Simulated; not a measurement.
# CaMg: a line through an energy map

One line of a two-coordinate grid on CaMg (Pm-3m, No. 221; 2 atoms in the cell): c/a of the conventional cell is varied, at volume per atom = 33.43 Å³.

Computed with an electronic-structure code (DFT PBEsol, scalar-relativistic, plane waves, PAW, unless a step's input says otherwise).

26 further runs of the same task are left out: 26 set aside as unsound or not needed.

**1. The structure to begin with**

The structure is cubic, space group Pm-3m (No. 221). The conventional cell has a = 3.924 Å, b = 3.924 Å, c = 3.924 Å, α = 90.00°, β = 90.00°, γ = 90.00°. Ca (site symmetry m-3m) is surrounded by 8 Mg at 3.40 Å. Around Mg (site symmetry m-3m) lie 8 Ca at 3.40 Å.

Coordinates:

```
CELL_PARAMETERS angstrom
3.92377 0.00000 0.00000
0.00000 3.92377 0.00000
0.00000 0.00000 3.92377
ATOMIC_POSITIONS crystal
Ca 0.00000 0.00000 0.00000
Mg 0.50000 0.50000 0.50000
```

It goes back to an entry of the Materials Project, which need not be the stable form.

This cell was relaxed beforehand with the same method: volume 30.21 Å³/atom, gap on the mesh none (metal).

**2. Plan of the line**

The energy is mapped over volume and the cell's shape.

- volume per atom: 7 values from 25.37 to 35.04 Å³
- c/a of the conventional cell: 9 values from 0.870 to 1.518

Nothing else is relaxed (symmetry fixes all fractional coordinates). Energies count from the relaxed crystal. Points are written as (first, second).

**3. The run at (33.43 Å³, 0.870)**

File input.yaml:

```yaml
crystal:
  lattice:
    - [4.2511142086, 0.0, 0.0]
    - [0.0, 4.2511142086, 0.0]
    - [0.0, 0.0, 3.6993195843]
  atoms:
    - { symbol: Ca, position: [0.0, 0.0, 0.0] }
    - { symbol: Mg, position: [0.5, 0.5, 0.5] }
basis:
  ecutwfc: 520.0
kpoints:
  mp_grid: { grid: [12, 12, 12] }
hamiltonian:
  xc: pbesol
scf:
  occupations: { method: gaussian, width: 0.15 }
output:
  forces: true
  stress: true
  eigenvalues: true
```

Run with:

```bash
dft run input.yaml --threads 1 --pin off --max-ram 2048MiB --backend cpu --events-out ev --progress --plain --runs-dir out
```

The program printed (excerpt; [...] marks lines left out):

```text
Warning: RAYON_NUM_THREADS=1 ignored (pool sized by the plan → 1); use --threads N
[...]
Pseudopotentials: kind: paw
Pseudopotential: Ca, paw, valence charge 10, recommended cutoff 420 eV (normal), Ca.paw
Pseudopotential: Mg, paw, valence charge 10, recommended cutoff 420 eV (normal), Mg.paw
Functional definition: PBEsol
[...]
Crystal: 2 atoms, lattice volume = 66.854 Å³
Basis set: ecut = 520 eV, 1813 PW (Γ), exchange–correlation on 64×64×60 points (8 copies of the dense FFT grid, shifted against one another)
Bands: 14, of which v1, the nominal top of the filled ones, is band 10 counted from 1 (9 counted from 0)
Symmetry: 16 space group operations
Space group: P4/mmm (ITA 123), of the structure as read, at distance tolerance 4.1e-5 Å
k-points: 196 of 1728
[...]
SCF iter   1: F=—  HF=-3705.888865 eV  |F-HF|=—  |Δ(HF+E_count)|=         —  Δρ=1.88e-3  dr2=2.76e-3  ethr=1.77e-3  ⟨swp⟩=6.4  Hψ=17401  notcnv=0
[...]
SCF iter   6: F=-3705.887987 eV  HF=-3705.887987 eV  |F-HF|=2.49e-8  |Δ(HF+E_count)|=   1.84e-7  Δρ=5.08e-6  dr2=4.19e-8  ethr=5.00e-10  ⟨swp⟩=6.1  Hψ=13708  notcnv=0
[...]
SCF converged after 6 iterations
Free energy (F): -3705.887987 eV
[...]
E sigma→0 (E₀):  -3705.877567 eV
Entropy (-TS):   -0.020840 eV (-10.420 meV/atom)
Fermi energy:    4.751079 eV
[...]
--- Forces (eV/Å), atoms counted from 1 ---
  atom   1  Ca     0.00000000     0.00000000     0.00000000
  atom   2  Mg     0.00000000     0.00000000     0.00000000
[...]
--- Stress (GPa, compression-positive) ---
       -2.870005       0.000000       0.000000
        0.000000      -2.870005       0.000000
        0.000000       0.000000      -0.576547
  P = ⅓ Tr σ = -2.1055 GPa (-21.055 kbar)
--- Band table (eV; the first three rows and the last of 196) ---
  k-point 0: bands = ["-70.8832", "-37.8258", "-37.8258", "-37.8221", "-36.7975", "-17.8516", "-17.8516", "-17.8280", "-0.2210", "5.6429", "5.7729", "7.7458", "7.7458", "8.0426"]
[...]
```

Wall time 3.9 s (1 thread of AMD EPYC 9R45 (Zen 5), shared host); peak memory 0.58 GiB.

Energy on the map's scale: 42 meV/atom.

**4. Grid point (33.43 Å³, 0.933)**

input.yaml: that of step 3 with these lines changed.

```diff
@@ -2,5 +2,5 @@
   lattice:
-    - [4.2511142086, 0.0, 0.0]
-    - [0.0, 4.2511142086, 0.0]
-    - [0.0, 0.0, 3.6993195843]
+    - [4.1538067386, 0.0, 0.0]
+    - [0.0, 4.1538067386, 0.0]
+    - [0.0, 0.0, 3.8746709258]
   atoms:
```

Run with:

```bash
dft run input.yaml --threads 1 --pin off --max-ram 2048MiB --backend cpu --events-out ev --progress --plain --runs-dir out
```

The program printed (excerpt; [...] marks lines left out):

```text
Warning: RAYON_NUM_THREADS=1 ignored (pool sized by the plan → 1); use --threads N
[...]
[... 4 set-up lines as earlier in the session ...]
[...]
Crystal: 2 atoms, lattice volume = 66.854 Å³
Basis set: ecut = 520 eV, 1815 PW (Γ), exchange–correlation on 64×64×60 points (8 copies of the dense FFT grid, shifted against one another)
Bands: 14, of which v1, the nominal top of the filled ones, is band 10 counted from 1 (9 counted from 0)
[... 2 set-up lines as earlier in the session ...]
k-points: 196 of 1728
[...]
SCF iter   1: F=—  HF=-3705.919121 eV  |F-HF|=—  |Δ(HF+E_count)|=         —  Δρ=1.78e-3  dr2=1.99e-3  ethr=1.77e-3  ⟨swp⟩=5.9  Hψ=16962  notcnv=0
[...]
SCF iter   6: F=-3705.918315 eV  HF=-3705.918315 eV  |F-HF|=1.35e-8  |Δ(HF+E_count)|=   2.01e-7  Δρ=4.29e-6  dr2=2.19e-8  ethr=5.00e-10  ⟨swp⟩=6.0  Hψ=13605  notcnv=0
[...]
SCF converged after 6 iterations
Free energy (F): -3705.918315 eV
[...]
E sigma→0 (E₀):  -3705.908726 eV
Entropy (-TS):   -0.019177 eV (-9.589 meV/atom)
Fermi energy:    4.744407 eV
[...]
--- Forces (eV/Å), atoms counted from 1 ---
  atom   1  Ca     0.00000000     0.00000000     0.00000000
  atom   2  Mg     0.00000000    -0.00000000    -0.00000000
[...]
--- Stress (GPa, compression-positive) ---
       -2.468360       0.000000      -0.000000
        0.000000      -2.468360       0.000000
       -0.000000       0.000000      -1.605085
  P = ⅓ Tr σ = -2.1806 GPa (-21.806 kbar)
--- Band table (eV; the first three rows and the last of 196) ---
  k-point 0: bands = ["-70.8833", "-37.8252", "-37.8252", "-37.8237", "-36.7899", "-17.8436", "-17.8436", "-17.8335", "-0.2195", "5.7175", "5.8177", "8.1225", "8.1225", "8.2091"]
[...]
```

It took 4.6 s on 1 thread of AMD EPYC 9R45 (Zen 5), shared host; peak memory 0.57 GiB.

On the map this point reads 27 meV/atom.

**5. The run at (33.43 Å³, 1.000)**

input.yaml: that of step 4 with these lines changed.

```diff
@@ -2,5 +2,5 @@
   lattice:
-    - [4.1538067386, 0.0, 0.0]
-    - [0.0, 4.1538067386, 0.0]
-    - [0.0, 0.0, 3.8746709258]
+    - [4.0585957757, 0.0, 0.0]
+    - [0.0, 4.0585957757, 0.0]
+    - [0.0, 0.0, 4.0585957757]
   atoms:
```

Run with:

```bash
dft run input.yaml --threads 1 --pin off --max-ram 2048MiB --backend cpu --events-out ev --progress --plain --runs-dir out
```

The program printed (excerpt; [...] marks lines left out):

```text
Warning: RAYON_NUM_THREADS=1 ignored (pool sized by the plan → 1); use --threads N
[...]
[... 4 set-up lines as earlier in the session ...]
[...]
Crystal: 2 atoms, lattice volume = 66.854 Å³
Basis set: ecut = 520 eV, 1791 PW (Γ), exchange–correlation on 64×64×64 points (8 copies of the dense FFT grid, shifted against one another)
Bands: 14, of which v1, the nominal top of the filled ones, is band 10 counted from 1 (9 counted from 0)
Symmetry: 48 space group operations
Space group: Pm-3m (ITA 221), of the structure as read, at distance tolerance 4.1e-5 Å
k-points: 84 of 1728
[...]
SCF iter   1: F=—  HF=-3705.926055 eV  |F-HF|=—  |Δ(HF+E_count)|=         —  Δρ=1.74e-3  dr2=1.65e-3  ethr=1.77e-3  ⟨swp⟩=5.7  Hψ=7094  notcnv=0
[...]
SCF iter   6: F=-3705.925356 eV  HF=-3705.925356 eV  |F-HF|=1.33e-8  |Δ(HF+E_count)|=   1.79e-7  Δρ=5.01e-6  dr2=2.44e-8  ethr=5.00e-10  ⟨swp⟩=5.4  Hψ=5743  notcnv=0
[...]
SCF converged after 6 iterations
Free energy (F): -3705.925356 eV
[...]
E sigma→0 (E₀):  -3705.915717 eV
Entropy (-TS):   -0.019277 eV (-9.638 meV/atom)
Fermi energy:    4.742237 eV
[...]
--- Forces (eV/Å), atoms counted from 1 ---
  atom   1  Ca    -0.00000000     0.00000000     0.00000000
  atom   2  Mg     0.00000000     0.00000000     0.00000000
[...]
--- Stress (GPa, compression-positive) ---
       -2.200746      -0.000000       0.000000
        0.000000      -2.200746       0.000000
        0.000000       0.000000      -2.200746
  P = ⅓ Tr σ = -2.2007 GPa (-22.007 kbar)
--- Band table (eV; the first three rows and the last of 84) ---
  k-point 0: bands = ["-70.8840", "-37.8254", "-37.8254", "-37.8254", "-36.7874", "-17.8390", "-17.8390", "-17.8390", "-0.2190", "5.7875", "5.7875", "8.3667", "8.3667", "8.3667"]
[...]
```

Run time: 2 s. Hardware: 1 thread of AMD EPYC 9R45 (Zen 5), shared host; peak memory 0.48 GiB.

Energy on the map's scale: 24 meV/atom.

**6. Grid point (33.43 Å³, 1.072)**

input.yaml: that of step 5 with these lines changed.

```diff
@@ -2,5 +2,5 @@
   lattice:
-    - [4.0585957757, 0.0, 0.0]
-    - [0.0, 4.0585957757, 0.0]
-    - [0.0, 0.0, 4.0585957757]
+    - [3.9656179396, 0.0, 0.0]
+    - [0.0, 3.9656179396, 0.0]
+    - [0.0, 0.0, 4.2511424313]
   atoms:
```

Run with:

```bash
dft run input.yaml --threads 1 --pin off --max-ram 2048MiB --backend cpu --events-out ev --progress --plain --runs-dir out
```

The program printed (excerpt; [...] marks lines left out):

```text
[...]
SCF converged after 6 iterations
Free energy (F): -3705.920514 eV
[...]
E sigma→0 (E₀):  -3705.910754 eV
Entropy (-TS):   -0.019519 eV (-9.759 meV/atom)
Fermi energy:    4.750851 eV
[...]
--- Forces (eV/Å), atoms counted from 1 ---
  atom   1  Ca     0.00000000    -0.00000000     0.00000000
  atom   2  Mg     0.00000000    -0.00000000     0.00000000
[...]
--- Stress (GPa, compression-positive) ---
       -2.032600       0.000000       0.000000
        0.000000      -2.032600       0.000000
        0.000000       0.000000      -2.504706
  P = ⅓ Tr σ = -2.1900 GPa (-21.900 kbar)
--- Band table (eV; the first three rows and the last of 196) ---
  k-point 0: bands = ["-70.8827", "-37.8242", "-37.8240", "-37.8240", "-36.7892", "-17.8472", "-17.8358", "-17.8358", "-0.2193", "5.6857", "5.8523", "7.7482", "8.3039", "8.3039"]
[...]
```

It took 4.2 s on 1 thread of AMD EPYC 9R45 (Zen 5), shared host; peak memory 0.58 GiB.

Energy on the map's scale: 26 meV/atom.

**7. Point (33.43 Å³, 1.149)**

input.yaml: that of step 6 with these lines changed.

```diff
@@ -2,5 +2,5 @@
   lattice:
-    - [3.9656179396, 0.0, 0.0]
-    - [0.0, 3.9656179396, 0.0]
-    - [0.0, 0.0, 4.2511424313]
+    - [3.874752138, 0.0, 0.0]
+    - [0.0, 3.874752138, 0.0]
+    - [0.0, 0.0, 4.4528651569]
   atoms:
@@ -20 +20,5 @@
   eigenvalues: true
+  write_density: true
+  write_potential: true
+  elf: true
+  volumetric_format: npy
```

Run with:

```bash
dft run input.yaml --threads 1 --pin off --max-ram 2048MiB --backend cpu --events-out ev --progress --plain --runs-dir out
```

The program printed (excerpt; [...] marks lines left out):

```text
[...]
SCF converged after 6 iterations
Free energy (F): -3705.907594 eV
[...]
E sigma→0 (E₀):  -3705.897690 eV
Entropy (-TS):   -0.019807 eV (-9.903 meV/atom)
Fermi energy:    4.758485 eV
[...]
--- Forces (eV/Å), atoms counted from 1 ---
  atom   1  Ca     0.00000000    -0.00000000    -0.00000000
  atom   2  Mg     0.00000000    -0.00000000    -0.00000000
[...]
--- Stress (GPa, compression-positive) ---
       -1.896051      -0.000000      -0.000000
       -0.000000      -1.896051       0.000000
       -0.000000       0.000000      -2.696536
  P = ⅓ Tr σ = -2.1629 GPa (-21.629 kbar)
--- Band table (eV; the first three rows and the last of 196) ---
  k-point 0: bands = ["-70.8847", "-37.8262", "-37.8262", "-37.8255", "-36.7910", "-17.8555", "-17.8299", "-17.8299", "-0.2206", "5.5234", "5.9109", "7.0535", "8.2729", "8.2729"]
[...]
```

It took 5.1 s on 1 thread of AMD EPYC 9R45 (Zen 5), shared host; peak memory 0.56 GiB.

Density in a lattice plane of the grid's cell (edges 3.87 and 4.45 Å, at 0.000 of the third edge), which holds Ca.

Values in e/Å³, 12 rows by 10 columns:
```
5.18 3.40 0.78 0.11 0.05 0.05 0.05 0.11 0.78 3.40
1.51 0.92 0.24 0.07 0.06 0.06 0.06 0.07 0.24 0.92
0.21 0.15 0.08 0.06 0.06 0.06 0.06 0.06 0.08 0.15
0.06 0.06 0.06 0.06 0.06 0.07 0.06 0.06 0.06 0.06
0.05 0.05 0.05 0.06 0.07 0.07 0.07 0.06 0.05 0.05
0.05 0.05 0.05 0.06 0.07 0.07 0.07 0.06 0.05 0.05
0.05 0.05 0.05 0.06 0.07 0.07 0.07 0.06 0.05 0.05
0.06 0.06 0.06 0.06 0.06 0.07 0.06 0.06 0.06 0.06
0.21 0.15 0.08 0.06 0.06 0.06 0.06 0.06 0.08 0.15
1.51 0.92 0.24 0.07 0.06 0.06 0.06 0.07 0.24 0.92
5.18 3.40 0.78 0.11 0.05 0.05 0.05 0.11 0.78 3.40
6.94 5.05 1.22 0.14 0.05 0.05 0.05 0.14 1.22 5.05
```
Columns run along the first of these edges and rows up along the second, over one cell in 10 and 12 even steps from the bottom left corner. Atoms in the plane (fractional): Ca at (0.00, 0.00).

ELF in the same plane.

Ten even steps from '0' (0.05) to '9' (0.86):
```
99998400012100048999
99997200022200027999
99873000133310003789
66520001344431000256
11000013455543100001
00000134566654310000
00012345666665432100
11223456677766543221
22334566777776654332
33344566777776654433
22334566777776654332
11223456677766543221
00012345666665432100
00000134566654310000
11000013455543100001
66520001344431000256
99873000133310003789
99997200022200027999
99998400012100048999
89999500011100059999
```
Columns run along the first of these edges and rows up along the second, over one cell in 20 and 20 even steps from the bottom left corner. Atoms in the plane (fractional): Ca at (0.00, 0.00).

Both are smooth fields of the valence electrons: close to the nuclei they are not physical.

The highest ELF values outside the cores: 0.69 between the atoms, 1.8 Å from Mg.

That is 33 meV/atom from the zero.

[end of part 1 of 2]
